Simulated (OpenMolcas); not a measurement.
# Re²⁺ among point charges: CASSCF and CASPT2 levels and susceptibility

Aim: the splitting of the states of Re²⁺ in the field of 5 point charges, its lowest levels with spin-orbit coupling and its magnetic susceptibility.

The numbers are computed with OpenMolcas 26.06 (state-averaged CASSCF and CASPT2, spin-orbit coupling by RASSI with atomic mean-field integrals), except any that are marked as measured or tabulated.

**1. Starting point**

| Property | Result |
| --- | --- |
| Species | Re²⁺ (rhenium, Z = 75, 73 electrons) |
| Basis | ANO-RCC-VDZP [7s6p4d2f1g], 68 functions |
| Scalar Hamiltonian | DKH2, point nucleus |
| Inactive shells | 1s 2s 2p 3s 3p 3d 4s 4p 4d 4f 5s 5p |
| Active space | 5 electrons in 5 orbitals (5d) |
| Some configurations of this space | 5d⁵ |
| Orbitals | optimised for each spin and parity, averaged over all roots |

The outer shells:

5d5
```
5d [↑ ][↑ ][↑ ][↑ ][↑ ]
```

The ion sits among 5 point charges of -1.5 e arranged as a trigonal bipyramid (D3h), 2.13 Å from the ion, with the axial distance 2.045 Å.

Each step is its own input file, run in one work folder so that later steps find the files of earlier ones. Labels, J, g values, rates, χT and fits are worked out afterwards by a script from the matrices that RASSI stores.

**2. One- and two-electron integrals**

Contents of a.inp:

```
&GATEWAY
Coord
1

Re 0.0 0.0 0.0
Basis=ANO-RCC-VDZP
Group=NoSym
NoMove
AngMom=0.0 0.0 0.0
AMFI
XField
5 Angstrom 0
2.130000 0.000000 0.000000 -1.500000
-1.065000 1.844634 0.000000 -1.500000
-1.065000 -1.844634 0.000000 -1.500000
0.000000 0.000000 2.044800 -1.500000
0.000000 0.000000 -2.044800 -1.500000
&SEWARD
```

Run with:

```console
$ OMP_NUM_THREADS=1 MOLCAS_MEM=1689 MOLCAS_PROJECT=a pymolcas a.inp > a.log
```

What it wrote:

```text
Basis set label: RE.ANO-RCC...7S6P4D2F1G.

      Electronic valence basis set:
      ------------------
      Associated Effective Charge  75.000000 au
      Associated Actual Charge     75.000000 au
      Nuclear Model: Point charge

      Shell  nPrim  nBasis  Cartesian Spherical Contaminant
         s      24       7        X
         p      21       6        X
         d      15       4                 X
         f      11       2                 X
         g       4       1                 X
                  Relativistic Douglas-Kroll-Hess integrals:
                    - DKH order of Hamiltonian: 2
                    - DKH order of Properties : 0
                  Atomic mean-field integrals
```

**3. Reference wave functions, sextets, 1 root**

Contents of a.inp:

```
&RASSCF
FileOrb=start.orb
Symmetry=1
Spin=6
nActEl=5 0 0
Inactive=34
Ras2=5
CIRoot=1 1 1
SDav=1
CIMx=300
Iter=120 100
PrWF=0.3
OrbListing=Nothing
MaxOrb=0
>>> COPY $Project.JobIph JOB001
```

Run with:

```console
$ OMP_NUM_THREADS=1 MOLCAS_MEM=1689 MOLCAS_PROJECT=a pymolcas a.inp > a.log
```

start.orb holds the contracted functions of the basis, ordered by shell, or the orbitals of the step before.

What it wrote (excerpt; [...] marks lines left out):

```text
[...]
      Number of active orbitals                  5
[...]
      Spin quantum number                      2.5
[...]
      Active orbitals                            5
[...]
      Number of CSFs                             1
      Number of root(s) required                 1
[...]
      Convergence after 16 iterations
[...]
      Natural orbitals and occupation numbers for root  1
      sym 1:   1.000000   1.000000   1.000000   1.000000   1.000000
::    RASSCF root number  1 Total energy: -16679.64011537
```

**4. Reference wave functions, quartets, 24 roots**

Contents of a.inp:

```
&RASSCF
FileOrb=start.orb
Symmetry=1
Spin=4
nActEl=5 0 0
Inactive=34
Ras2=5
CIRoot=24 24 1
SDav=24
CIMx=300
Iter=120 100
PrWF=0.3
OrbListing=Nothing
MaxOrb=0
>>> COPY $Project.JobIph JOB002
```

Run with:

```console
$ OMP_NUM_THREADS=1 MOLCAS_MEM=1689 MOLCAS_PROJECT=a pymolcas a.inp > a.log
```

What it wrote (excerpt; [...] marks lines left out):

```text
[...]
      Number of active orbitals                  5
[...]
      Spin quantum number                      1.5
[...]
      Active orbitals                            5
[...]
      Number of CSFs                            24
      Number of root(s) required                24
[...]
      Convergence after 12 iterations
[...]
      Natural orbitals and occupation numbers for root  1
      sym 1:   0.106136   1.047128   1.002006   1.891858   0.952872
      Natural orbitals and occupation numbers for root  2
      sym 1:   0.952872   1.891858   0.106136   1.047128   1.002006
      Natural orbitals and occupation numbers for root  3
      sym 1:   1.751923   1.002083   0.245994   1.000000   1.000000
::    RASSCF root number  1 Total energy: -16679.57519375
::    RASSCF root number  2 Total energy: -16679.57519375
::    RASSCF root number  3 Total energy: -16679.57058522
[...]
::    RASSCF root number 21 Total energy: -16679.46237569
::    RASSCF root number 22 Total energy: -16679.46237569
::    RASSCF root number 23 Total energy: -16679.45933956
::    RASSCF root number 24 Total energy: -16679.45933956
```

**5. Reference wave functions, doublets, 75 roots**

Contents of a.inp:

```
&RASSCF
FileOrb=start.orb
Symmetry=1
Spin=2
nActEl=5 0 0
Inactive=34
Ras2=5
CIRoot=75 75 1
SDav=75
CIMx=300
Iter=120 100
PrWF=0.3
OrbListing=Nothing
MaxOrb=0
>>> COPY $Project.JobIph JOB003
```

What it wrote (excerpt; [...] marks lines left out):

```text
[...]
      Number of active orbitals                  5
[...]
      Spin quantum number                      0.5
[...]
      Active orbitals                            5
[...]
      Number of CSFs                            75
      Number of root(s) required                75
[...]
      Convergence after 13 iterations
[...]
      Natural orbitals and occupation numbers for root  1
      sym 1:   0.034594   1.484133   1.479497   1.036959   0.964817
      Natural orbitals and occupation numbers for root  2
      sym 1:   0.034595   0.964815   1.036961   1.484133   1.479497
      Natural orbitals and occupation numbers for root  3
      sym 1:   0.132891   0.590100   1.194417   1.553876   1.528715
::    RASSCF root number  1 Total energy: -16679.52652449
::    RASSCF root number  2 Total energy: -16679.52652449
::    RASSCF root number  3 Total energy: -16679.52425303
[...]
::    RASSCF root number 27 Total energy: -16679.46839699
::    RASSCF root number 28 Total energy: -16679.46782367
::    RASSCF root number 29 Total energy: -16679.46782367
::    RASSCF root number 30 Total energy: -16679.46732453
```

**6. State interaction with spin-orbit coupling**

Contents of a.inp:

```
&RASSI
NrOfJobIphs=3 1 24 75
1
1 2 3 4 5 6 7 8 9 10 11 12 13 14 15 16 17 18 19 20 21 22 23 24
1 2 3 4 5 6 7 8 9 10 11 12 13 14 15 16 17 18 19 20 21 22 23 24 25 26 27
28 29 30 31 32 33 34 35 36 37 38 39 40 41 42 43 44 45 46 47 48 49 50 51
52 53 54 55 56 57 58 59 60 61 62 63 64 65 66 67 68 69 70 71 72 73 74 75
IphNames
JOB001
JOB002
JOB003
EJob
SpinOrbit
DIPRint=1.0
SOCoupling=1000.0
Subsets=2
Property=9
'ANGMOM' 1 'ANGMOM' 2 'ANGMOM' 3 'MLTPL  1' 1 'MLTPL  1' 2 'MLTPL  1' 3
'AMFI' 1 'AMFI' 2 'AMFI' 3
SOProperty=3
'ANGMOM' 1 'ANGMOM' 2 'ANGMOM' 3
```

What it wrote:

```text
SPIN-FREE ENERGIES:
  (Shifted by EMIN (a.u.) =     -16679.6401153728)

 SF State       Relative EMIN(au)   Rel lowest level(eV)    D:o, cm**(-1)      L_eff

     1             0.0000000000        0.0000000000              0.0000         0.0
     2             0.0649216212        1.7666073110          14248.6489         3.0
     3             0.0649216232        1.7666073646          14248.6493         3.0
     4             0.0695301556        1.8920119190          15260.1053         2.7
     5             0.0695301564        1.8920119407          15260.1054         2.7
     6             0.0891148518        2.4249386531          19558.4493         3.5
     7             0.1007456651        2.7414292059          22111.1177         3.8
     8             0.1031701829        2.8074036963          22643.2379         3.1
     9             0.1031701829        2.8074036963          22643.2379         3.1
    10             0.1034782641        2.8157870118          22710.8539         3.8
    11             0.1103369051        3.0024201412          24216.1516         3.8
    12             0.1103369051        3.0024201412          24216.1516         3.8
    26             0.1135908786        3.0909652707          24930.3162         5.2
    27             0.1135908786        3.0909652707          24930.3162         5.2
    28             0.1158623388        3.1527748514          25428.8441         4.9
    29             0.1158623388        3.1527748514          25428.8441         4.9
    30             0.1180221317        3.2115458121          25902.8639         4.7
    31             0.1182354923        3.2173516499          25949.6911         3.0
    32             0.1182354928        3.2173516632          25949.6912         3.0
    13             0.1206113737        3.2820026746          26471.1368         2.0
    14             0.1206113753        3.2820027177          26471.1371         2.0
    33             0.1231817502        3.3519461836          27035.2692         4.7
    15             0.1241435522        3.3781181487          27246.3604         0.9
    34             0.1244186543        3.3856040592          27306.7383         4.1
    35             0.1244186543        3.3856040592          27306.7383         4.1
    36             0.1244467222        3.3863678255          27312.8985         4.7
    37             0.1244467232        3.3863678507          27312.8987         4.7
    38             0.1267959820        3.4502944397          27828.5014         2.5
    39             0.1294258848        3.5218577408          28405.6983         3.2
    40             0.1294258848        3.5218577408          28405.6983         3.2
    41             0.1341712839        3.6509866299          29447.1931         3.1
    42             0.1395190389        3.7965064550          30620.8896         5.2
    16             0.1423939039        3.8747355189          31251.8496         2.0
    17             0.1423939045        3.8747355352          31251.8497         2.0
    18             0.1442734720        3.9258811704          31664.3671         1.9
    43             0.1443905636        3.9290673967          31690.0657         5.1
    44             0.1443905643        3.9290674141          31690.0659         5.1
    45             0.1486154689        4.0440329264          32617.3253         5.6
    46             0.1488698042        4.0509537415          32673.1454         5.6
    47             0.1583991274        4.3102598354          34764.5901         4.2
Eigenvalues of complex Hamiltonian:
   -----------------------------------
  (Shifted by EMIN (a.u.) =     -16679.6401153728)

 SO State       Relative EMIN(au)   Rel lowest level(eV)    D:o, cm**(-1)     J-value

     1            -0.0080018399        0.0000000000              0.0000         1.2
     2            -0.0080018399        0.0000000000              0.0000         1.2
     3            -0.0073350554        0.0181441314            146.3423         2.1
     4            -0.0073350554        0.0181441314            146.3423         2.1
     5            -0.0068753155        0.0306542907            247.2435         2.5
     6            -0.0068753155        0.0306542907            247.2435         2.5
     7             0.0494747745        1.5640183565          12614.6588         2.7
     8             0.0494747745        1.5640183565          12614.6588         2.7
     9             0.0500745481        1.5803390273          12746.2939         3.0
    10             0.0500745481        1.5803390273          12746.2939         3.0
    11             0.0555604456        1.7296179029          13950.3092         2.2
    12             0.0555604456        1.7296179029          13950.3092         2.2
    13             0.0575447775        1.7836143256          14385.8197         3.1
    14             0.0575447775        1.7836143256          14385.8197         3.1
    15             0.0629062649        1.9295078279          15562.5302         2.9
    16             0.0629062649        1.9295078279          15562.5302         2.9
    17             0.0645541788        1.9743498502          15924.2055         2.3
    18             0.0645541788        1.9743498502          15924.2055         2.3
    19             0.0645944115        1.9754446391          15933.0355         2.1
    20             0.0645944115        1.9754446391          15933.0355         2.1
    21             0.0723209915        2.1856955913          17628.8238         2.2
    22             0.0723209915        2.1856955913          17628.8238         2.2
    23             0.0817838779        2.4431938484          19705.6873         4.0
    24             0.0817838779        2.4431938484          19705.6873         4.0
    25             0.0825629900        2.4643945688          19876.6827         3.9
    26             0.0825629900        2.4643945688          19876.6827         3.9
    27             0.0869318910        2.5832784193          20835.5456         3.0
    28             0.0869318910        2.5832784193          20835.5456         3.0
    29             0.0901924451        2.6720026163          21551.1545         2.5
    30             0.0901924451        2.6720026163          21551.1545         2.5
    31             0.0910608369        2.6956327611          21741.7445         2.4
    32             0.0910608369        2.6956327611          21741.7445         2.4
    33             0.0918761060        2.7178173634          21920.6754         2.2
    34             0.0918761060        2.7178173634          21920.6754         2.2
    35             0.0933281915        2.7573306234          22239.3713         2.8
    36             0.0933281915        2.7573306234          22239.3713         2.8
    37             0.0946421576        2.7930854627          22527.7535         3.5
    38             0.0946421576        2.7930854627          22527.7535         3.5
    39             0.0954354463        2.8146719495          22701.8603         3.8
    40             0.0954354463        2.8146719495          22701.8603         3.8
    41             0.0960715980        2.8319825192          22841.4794         3.1
Weights of the five most important spin-orbit-free states for each spin-orbit state.

 SO State  Total energy (au)           Spin-free states, spin, and weights
 -------------------------------------------------------------------------------------------------------
    1        -0.008002       1 2.5  0.9101    2 1.5  0.0246    3 1.5  0.0246   14 1.5  0.0101   13 1.5  0.0101
    2        -0.008002       1 2.5  0.9101    2 1.5  0.0246    3 1.5  0.0246   14 1.5  0.0101   13 1.5  0.0101
    3        -0.007335       1 2.5  0.9238   15 1.5  0.0185    2 1.5  0.0161    3 1.5  0.0161   17 1.5  0.0047
    4        -0.007335       1 2.5  0.9238   15 1.5  0.0185    2 1.5  0.0161    3 1.5  0.0161   17 1.5  0.0047
    5        -0.006875       1 2.5  0.9371   15 1.5  0.0285    3 1.5  0.0092    2 1.5  0.0092   16 1.5  0.0046
    6        -0.006875       1 2.5  0.9371   15 1.5  0.0285    3 1.5  0.0092    2 1.5  0.0092   16 1.5  0.0046
    7         0.049475       4 1.5  0.2169    5 1.5  0.2169    2 1.5  0.1781    3 1.5  0.1781    1 2.5  0.0464
    8         0.049475       4 1.5  0.2169    5 1.5  0.2169    2 1.5  0.1781    3 1.5  0.1781    1 2.5  0.0464
    9         0.050075       2 1.5  0.3251    3 1.5  0.3251   32 0.5  0.0554   31 0.5  0.0554    1 2.5  0.0405
   10         0.050075       2 1.5  0.3251    3 1.5  0.3251   32 0.5  0.0554   31 0.5  0.0554    1 2.5  0.0405
   11         0.055560       4 1.5  0.4674    5 1.5  0.4674   30 0.5  0.0117   33 0.5  0.0083    7 1.5  0.0050
   12         0.055560       4 1.5  0.4674    5 1.5  0.4674   30 0.5  0.0117   33 0.5  0.0083    7 1.5  0.0050
```

These steps took 29 s in all on 1 thread of Arm Neoverse V2, shared host.

Spin-free states, with their symmetry labels:

| state | degeneracy | E (cm-1) | free-ion L (%) |
| --- | --- | --- | --- |
| 6A1 | 1 | 0 | S (100) |
| 4E | 2 | 14249 | G (66) |
| 4E | 2 | 15260 | D (52) |
| 4A1 | 1 | 19558 | G (99) |
| 4A2 | 1 | 22111 | G (100) |
| 4E | 2 | 22643 | G (63) |
| 4A1 | 1 | 22711 | G (100) |
| 4E | 2 | 24216 | G (99) |
| 2E | 2 | 24930 | I (62) |
| 2E | 2 | 25429 | I (62) |
| 2A1 | 1 | 25903 | I (58) |
| 2E | 2 | 25950 | F (41) |
| 4E | 2 | 26471 | D (58) |
| 2A2 | 1 | 27035 | I (56) |
| 4A2 | 1 | 27246 | P (98) |
| 2E | 2 | 27307 | G (60) |
| 2E | 2 | 27313 | I (51) |
| 2A1 | 1 | 27829 | D (70) |
| 2E | 2 | 28406 | F (33) |
| 2A2 | 1 | 29447 | F (83) |
| 2A1 | 1 | 30621 | I (86) |
| 4E | 2 | 31252 | P (40) |
| 4A1 | 1 | 31664 | D (99) |
| doublet | 2 | 31690 | I (77) |

With spin-orbit coupling:

```
E (cm-1)  Degeneracy  2S+1                g
     0.0           2     6   0.00 0.00 9.81
   146.3           2     6   0.00 0.00 5.88
   247.2           2     6   1.97 5.91 5.91
   12615           2     4   0.51 0.51 6.58
   12746           2     4   0.00 0.00 3.72
   13950           2     4   0.57 0.57 9.45
   14386           2     4   0.12 1.73 1.73
   15563           2     4   1.87 1.87 3.48
   15924           2     4   0.02 0.02 6.90
   15933           2     4   0.00 0.00 2.07
   17629           2     4   0.13 0.13 1.82
   19706           2     4   1.74 3.85 3.85
   19877           2     4   0.00 0.00 5.67
   20836           2     4   0.00 0.00 0.66
   21551           2     4  0.00 0.00 10.01
   21742           2     4   0.06 0.06 3.22
   21921           2     2  0.02 0.02 11.84
   22239           2     4   0.18 0.18 4.20
   22528           2     4   3.18 3.18 6.55
   22702           2     4   0.00 0.00 2.15
   22841           2     4   0.05 0.05 1.34
   22877           2     4   0.48 0.48 2.76
   23563           2     4   2.24 2.24 7.13
   23612           2     4   1.96 3.33 3.33
```

The table of states holds 24 of 67 computed; the rest, higher up, is left out. Labels of spin-orbit levels are those of the rotation subgroup (D3 for D3h). Principal g values are given for doublets only; a zero marks a field direction without first-order Zeeman splitting.

Powder χT (cm³ K/mol): 3.03 at 2 K, 3.07 at 5 K, 3.12 at 10 K, 3.24 at 20 K, 3.56 at 50 K, 3.88 at 100 K, 4.04 at 150 K, 4.11 at 200 K, 4.15 at 250 K, 4.17 at 300 K.

Orbitals of the lowest block (energies include the constant potential of the surroundings):

| shell | space | energy (hartree) | mean occupation | ⟨r²⟩ (bohr²) |
| --- | --- | --- | --- | --- |
| 1s | inactive | -2641.7086 | 2.000 | 0.000416 |
| 2s | inactive | -462.6114 | 2.000 | 0.00679 |
| 2p | inactive | -405.2594 | 6.000 | 0.00563 |
| 3s | inactive | -108.5213 | 2.000 | 0.0443 |
| 3p | inactive | -91.1939 | 6.000 | 0.0450 |
| 3d | inactive | -70.6901 | 10.000 | 0.0377 |
| 4s | inactive | -22.9195 | 2.000 | 0.220 |
| 4p | inactive | -17.1014 | 6.000 | 0.248 |
| 4d | inactive | -9.4931 | 10.000 | 0.290 |
| 4f | inactive | -1.0209 | 14.000 | 0.405 |
| 5s | inactive | -2.4972 | 2.000 | 1.24 |
| 5p | inactive | -0.9134 | 6.000 | 1.66 |
| 5d | RAS2 |  | 5.000 | 4.34 |

[end of part 1 of 2]
